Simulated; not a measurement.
**Ga2AsP: altered inputs and their outcomes**

Aim, for Ga2AsP: alter the input in ways that users do by mistake, and trace each outcome to its cause.

Computed with an electronic-structure code (DFT r2SCAN, scalar-relativistic, plane waves, PAW, unless a step's input says otherwise).

1 further run of the same task is left out (set aside as unsound or not needed). Runs told in other sessions of the task aren't counted.

## Step 1: The system as given

Symmetry: R3m, No. 160, trigonal system. The conventional cell has a = 3.930 Å, b = 3.930 Å, c = 19.252 Å, α = 90.00°, β = 90.00°, γ = 120.00°. Around Ga (site symmetry 3m) lie 3 P at 2.39 Å and 1 As at 2.45 Å. Ga (site symmetry 3m) has 1 P at 2.36 Å and 3 As at 2.42 Å in its first shell of neighbours. P (site symmetry 3m) is surrounded by 4 Ga at 2.36 to 2.39 Å. As (site symmetry 3m) is surrounded by 4 Ga at 2.42 to 2.45 Å.

Coordinates:

```cif
data_structure
_symmetry_space_group_name_H-M 'P 1'
_symmetry_Int_Tables_number 1
_cell_length_a 6.8066
_cell_length_b 6.8066
_cell_length_c 6.8066
_cell_angle_alpha 33.561
_cell_angle_beta 33.561
_cell_angle_gamma 33.561
_cell_volume 85.84
loop_
_atom_site_label
_atom_site_type_symbol
_atom_site_fract_x
_atom_site_fract_y
_atom_site_fract_z
_atom_site_occupancy
Ga1 Ga 0.99756 0.99756 0.99756 1
Ga2 Ga 0.50249 0.50249 0.50249 1
P1 P 0.62502 0.62502 0.62502 1
As1 As 0.12493 0.12493 0.12493 1
```

Source of the structure: the Materials Project (structure only). It is taken as it stands there.

## Step 2: The base input

input.yaml

```yaml
crystal:
  lattice:
    - [1.965109438, 1.134556463, 6.4172648725]
    - [-1.965109438, 1.134556463, 6.4172648725]
    - [0.0, -2.2691129261, 6.4172648725]
  atoms:
    - { symbol: Ga, position: [0.9975557, 0.9975557, 0.9975557] }
    - { symbol: Ga, position: [0.50249104, 0.50249104, 0.50249104] }
    - { symbol: P, position: [0.62501978, 0.62501978, 0.62501978] }
    - { symbol: As, position: [0.12493347, 0.12493347, 0.12493347] }
basis:
  ecutwfc: 500
kpoints:
  mp_grid: { grid: [12, 12, 12] }
hamiltonian:
  xc: r2scan
scf:
  occupations: { method: gaussian, width: 0.02 }
output:
  forces: true
  stress: true
  eigenvalues: true
  populations: true
  write_density: true
  write_potential: true
  elf: true
  volumetric_format: npy
```

It was run beforehand and gave: -3301.5509 eV/atom at zero smearing, pressure 0.02 GPa, largest force 0.017 eV/Å, gap on the mesh 1.46 eV, in 7 SCF cycles and 2.2 min.

The trials below also drop the population analysis, and some take a cap on SCF cycles, a coarser mesh or a wider smearing so that they end quickly.

## Step 3: Trial 1

Edit input.yaml of step 2 so:

```diff
@@ -18,2 +18,4 @@
   occupations: { method: gaussian, width: 0.02 }
+  max_iter: 12
+  convergence: { dr2_threshold: "1e-19 eV" }
 output:
@@ -22,6 +24 @@
   eigenvalues: true
-  populations: true
-  write_density: true
-  write_potential: true
-  elf: true
-  volumetric_format: npy
```

Started as:

```console
$ dft run input.yaml --threads 1 --pin off --max-ram 2560MiB --backend cpu --events-out ev --progress --plain --runs-dir out
```

The program printed:

```text
Warning: RAYON_NUM_THREADS=1 ignored (pool sized by the plan → 1); use --threads N
basis.fft_grid_basis auto: the FFT boxes are laid along the combinations [[1, 0, -1], [0, 1, -1], [0, 0, 1]] of the cell's own vectors, 3.930, 3.930 and 6.807 Å long. The dense box has 30×30×50 points. Along the cell's own vectors, as sized, it would have 50×50×50, 2.78 times as many. Of the 6 symmetry operations that the crystal satisfies within crystal.symmetry.tolerance (time reversal apart; of a slab, those that keep its plane) the dense box along the cell's own vectors carries 6, and the one as laid loses 4 of those. basis.fft_grid_basis: typed keeps the cell's own vectors: state it where this run's energies or levels are differenced outside the engine with another run's, or held beside a run that keeps those vectors.
Engine: dft, x86_64-unknown-linux-gnu
Pseudopotentials: kind: paw
Pseudopotential: Ga, paw, valence charge 13, recommended cutoff 500 eV (meta_gga), Ga.paw
Pseudopotential: P, paw, valence charge 5, recommended cutoff 500 eV (meta_gga), P.paw
Pseudopotential: As, paw, valence charge 15, recommended cutoff 500 eV (meta_gga), As.paw
Functional definition: r2SCAN
  parameter k0 = 0.174
  parameter k1 = 0.065
  parameter a1 = 4.9479
  exchange = r2scan_x(k0 = k0, k1 = k1, a1 = a1)
  correlation = r2scan_c
Crystal: 4 atoms, lattice volume = 85.845 Å³
Basis set: ecut = 500 eV, 2135 PW (Γ), FFT grids on a1−a3, a2−a3, a3, exchange–correlation on 120×120×200 points (64 copies of the dense FFT grid, shifted against one another)
Bands: 28, of which v1, the nominal top of the filled ones, is band 23 counted from 1 (22 counted from 0)
Symmetry: 6 space group operations
Space group: R3m (ITA 160), of the structure as read, at distance tolerance 4.4e-5 Å
k-points: 189 of 1728 (time reversal used)
Non-local potential: Ga, projectors of the file, l = 0: 2, l = 1: 2, l = 2: 3, l = 3: 1
Non-local potential: P, projectors of the file, l = 0: 2, l = 1: 2, l = 2: 2
Non-local potential: As, projectors of the file, l = 0: 2, l = 1: 2, l = 2: 3, l = 3: 1
PAW form: soft (Blöchl's): semilocal exchange-correlation on the pseudo side does not see the compensation charge
PAW frozen core: Ga, regenerated for the run's functional (the file was generated under x = pbe(κ = 0.804, μ = 0.2195149727645171), c = pbe(β = 0.06672455060314922))
PAW frozen core: P, regenerated for the run's functional (the file was generated under x = pbe(κ = 0.804, μ = 0.2195149727645171), c = pbe(β = 0.06672455060314922))
PAW frozen core: As, regenerated for the run's functional (the file was generated under x = pbe(κ = 0.804, μ = 0.2195149727645171), c = pbe(β = 0.06672455060314922))
PAW one-centre angular grid: Ga, 590 points (default); XC on 160 Gauss nodes
PAW one-centre angular grid: P, 302 points (default); XC on 160 Gauss nodes
PAW one-centre angular grid: As, 590 points (default); XC on 160 Gauss nodes
Initial density: superposition of atomic densities (neutral atoms: chi_scale 0, normalization atom), corrected by the library's trained network
Initial wavefunctions: pseudopotential atomic-orbital guess
Functional: x = r2scan, c = r2scan; τ floored in thin density (d = 2e-4 eV/Å³)
SCF iter   1: F=—  HF=-13206.188098 eV  |F-HF|=—  |Δ(HF+E_count)|=         —  Δρ=8.43e-3  dr2=3.64e-2  dr2_τ=1.13e-2  ethr=1.77e-3  ⟨swp⟩=6.8  Hψ=24384  notcnv=0
preconditioner: auto → Resta (q_TF=auto, 2.459 Å⁻¹)  ε∞=3.5  [insulator: Δε(μ)=1.465 eV  Ē_g=15.086 eV  σ=0.020 eV  W_gap=1.00  n_scr=22 (ndim 8)  ℏωp=24.0 eV  f_vac=0.043  D(μ)=0.00/eV (n_scr^D=0)  ε∞_Penn≈3.5]
SCF iter   2: F=—  HF=-13206.204261 eV  |F-HF|=—  |Δ(HF+E_count)|=   1.62e-2  Δρ=1.99e-3  dr2=2.64e-3  dr2_τ=1.56e-4  ethr=7.92e-5  ⟨swp⟩=3.0  Hψ=12649  notcnv=0  defer=189
SCF iter   3: F=—  HF=-13206.203432 eV  |F-HF|=—  |Δ(HF+E_count)|=   8.28e-4  Δρ=1.83e-3  dr2=1.37e-3  dr2_τ=1.82e-5  ethr=5.74e-6  ⟨swp⟩=2.0  Hψ=9260  notcnv=0
automatic band count: iteration 3 solves 27 bands in place of 28: the levels show a gap, and the empty bands left out lie too high to hold charge; the band table lists the bands solved (type scf.n_extra_bands for more)
SCF iter   4: F=—  HF=-13206.203596 eV  |F-HF|=—  |Δ(HF+E_count)|=   1.64e-4  Δρ=3.66e-4  dr2=1.03e-4  dr2_τ=1.67e-6  ethr=2.98e-6  ⟨swp⟩=2.8  Hψ=9550  notcnv=0
SCF iter   5: F=—  HF=-13206.203597 eV  |F-HF|=—  |Δ(HF+E_count)|=   3.79e-7  Δρ=9.21e-5  dr2=8.69e-6  dr2_τ=2.33e-7  ethr=2.23e-7  ⟨swp⟩=2.0  Hψ=9450  notcnv=0
SCF iter   6: F=—  HF=-13206.203600 eV  |F-HF|=—  |Δ(HF+E_count)|=   3.08e-6  Δρ=3.94e-5  dr2=1.92e-6  dr2_τ=4.26e-8  ethr=1.89e-8  ⟨swp⟩=2.0  Hψ=9450  notcnv=0
SCF iter   7: F=—  HF=-13206.203600 eV  |F-HF|=—  |Δ(HF+E_count)|=   3.92e-7  Δρ=6.77e-6  dr2=5.63e-8  dr2_τ=1.42e-9  ethr=4.18e-9  ⟨swp⟩=2.0  Hψ=6615  notcnv=0
SCF iter   8: F=—  HF=-13206.203600 eV  |F-HF|=—  |Δ(HF+E_count)|=   2.92e-8  Δρ=3.10e-6  dr2=8.09e-9  dr2_τ=2.57e-10  ethr=1.22e-10  ⟨swp⟩=2.3  Hψ=9912  notcnv=0
SCF iter   9: F=—  HF=-13206.203600 eV  |F-HF|=—  |Δ(HF+E_count)|=   4.41e-9  Δρ=1.47e-6  dr2=1.52e-9  dr2_τ=3.65e-11  ethr=1.76e-11  ⟨swp⟩=2.0  Hψ=8509  notcnv=0
SCF iter  10: F=—  HF=-13206.203600 eV  |F-HF|=—  |Δ(HF+E_count)|=  4.73e-10  Δρ=3.35e-7  dr2=1.15e-10  dr2_τ=1.24e-12  ethr=3.29e-12  ⟨swp⟩=2.0  Hψ=17553  notcnv=0
SCF iter  11: F=—  HF=-13206.203600 eV  |F-HF|=—  |Δ(HF+E_count)|=  8.73e-11  Δρ=8.17e-8  dr2=7.29e-12  dr2_τ=7.52e-14  ethr=1.00e-12  ⟨swp⟩=1.0  Hψ=14347  notcnv=0
SCF iter  12: F=—  HF=-13206.203600 eV  |F-HF|=—  |Δ(HF+E_count)|=    0.00e0  Δρ=1.91e-8  dr2=4.71e-13  dr2_τ=1.88e-14  ethr=1.00e-12  ⟨swp⟩=5.6  Hψ=33146  notcnv=0
automatic band count: iteration 12 solves 28 bands in place of 27: the SCF can't look for a level among the bands left out, or has no iteration left to take one in, so it keeps every band
Error: did not converge after 12 iterations: dr2 = 4.71e-13 (threshold 1.00e-19), under the density mixer `msr1`, which `scf.mixing.algorithm: auto` chose by the deck's other keys (type `scf.mixing.algorithm: msr1` to keep it); raise `scf.max_iter`, which need not help a stalled SCF, or adjust the mixing (`scf.mixing`) or, under a smearing, its width (`scf.occupations.width`, in either direction: another width is another result); this SCF holds its density and magnetisation to the symmetry operations that it keeps, and cannot end on a state that breaks one of them: if the state sought breaks one, re-run with `crystal.symmetry.detect: false`, without `crystal.symmetry.time_reversal: true`, on a non-collinear deck whose state breaks time reversal, with `crystal.symmetry.time_reversal: false` beside it (there exact exchange or a DFT+U term alone can polarise the run; a magnetic state wants starting moments), where the deck allows it (that run may end on another state, and need not converge either); this run sums exchange and correlation on more points than the dense box has (`basis.xc_grid`), where a deck that converges on the dense box may not converge: try another level (where the key is left out runs that use forces, runs that use the stress, dielectric runs by a finite field, finite-displacement phonons, runs of phonons.displacement_patterns under a GGA or a meta-GGA, phonons by method: dfpt, dielectric runs by the response, runs on support functions, runs on PAW files under a meta-GGA or a hybrid on one, runs at kind: all_electron or under a hybrid on a GGA, runs under a text's formulas of a gradient, and runs on PAW files that evaluate rPW86 or Becke's exchange or LYP's correlation can take a finer level, which can go by the root key accuracy; a number is taken as typed), or, where it is served, `1`, the dense box, on which forces and the stress change with where the atoms sit on the grid; a lower level also moves a field's Born charges, by the response (dielectric, § Limitations, in the input reference) or by a finite field; under a meta-GGA, try another mixer (`scf.mixing.algorithm: anderson` or `broyden`); mind that the stability of the state on which such a run converges can go unchecked at the default of `scf.lower_state_search`; see `basis.xc_grid`, Limitations — the other mixer that `auto` picks from is left to try (`scf.mixing.algorithm: broyden`); it can need more iterations, either can converge an SCF that the other leaves open, and the two can end on different states; the input reference at `scf.mixing.algorithm` says more, and from which start to try it
```

Wall time 1.8 min (1 thread of AMD EPYC 7R43 (Zen 3), shared host); peak memory 0.83 GiB.

Cause: The run did not converge. The fault is an SCF threshold too tight for the iterations allowed. The residual can't fall so far within the iterations allowed. Remedy: the default threshold.

## Step 4: Trial 2: the input is changed

Edit input.yaml of step 2 so:

```diff
@@ -15,3 +15,3 @@
 hamiltonian:
-  xc: r2scan
+  xc: optb88
 scf:
@@ -22,6 +22 @@
   eigenvalues: true
-  populations: true
-  write_density: true
-  write_potential: true
-  elf: true
-  volumetric_format: npy
```

Started as:

```console
$ dft run input.yaml --threads 1 --pin off --max-ram 2560MiB --backend cpu --events-out ev --progress --plain --runs-dir out
```

The program printed:

```text
Error: YAML parse error: error: line 16 column 7: hamiltonian.xc: unknown variant `optb88`, expected one of `lda`, `lda-pw`, `pw92`, `pbe`, `pbesol`, `rpbe`, `revpbe`, `blyp`, `pbe0`, `revpbe0`, `b3lyp`, `b3lyp5`, `hse06`, `wpbeh`, `hiss`, `lc_wpbe`, `cam_b3lyp`, `hf`, `r2scan`, `r2scanh`, `r2scan0`, `r2scan50`
  --> <input>:16:7
   |
14 |   mp_grid: { grid: [12, 12, 12] }
15 | hamiltonian:
16 |   xc: optb88
   |       ^ hamiltonian.xc: unknown variant `optb88`, expected one of `lda`, `lda-pw`, `pw92`, `pbe`, `pbesol`, `rpbe`, `revpbe`, `blyp`, `pbe0`, `revpbe0`, `b3lyp`, `b3lyp5`, `hse06`, `wpbeh`, `hiss`, `lc_wpbe`, `cam_b3lyp`, `hf`, `r2scan`, `r2scanh`, `r2scan0`, `r2scan50`
17 | scf:
18 |   occupations: { method: gaussian, width: 0.02 }
   |
```

It took 0.05 s on 1 thread of AMD EPYC 7R43 (Zen 3), shared host; peak memory 0.028 GiB.

**Diagnosis.** The program refused the input before any cycle. The fault is a functional's name that the program doesn't know. The name isn't in the program's list. Remedy: a listed name.

## Step 5: Results

```
quantity                                                                 value
 trial 1  an SCF threshold too tight for the iterations allowed: not converged
 trial 2            a functional's name that the program doesn't know: refused
```

**Reading.** Of the 2 altered inputs in this session: 1 refused and 1 not converged or ended by an error.
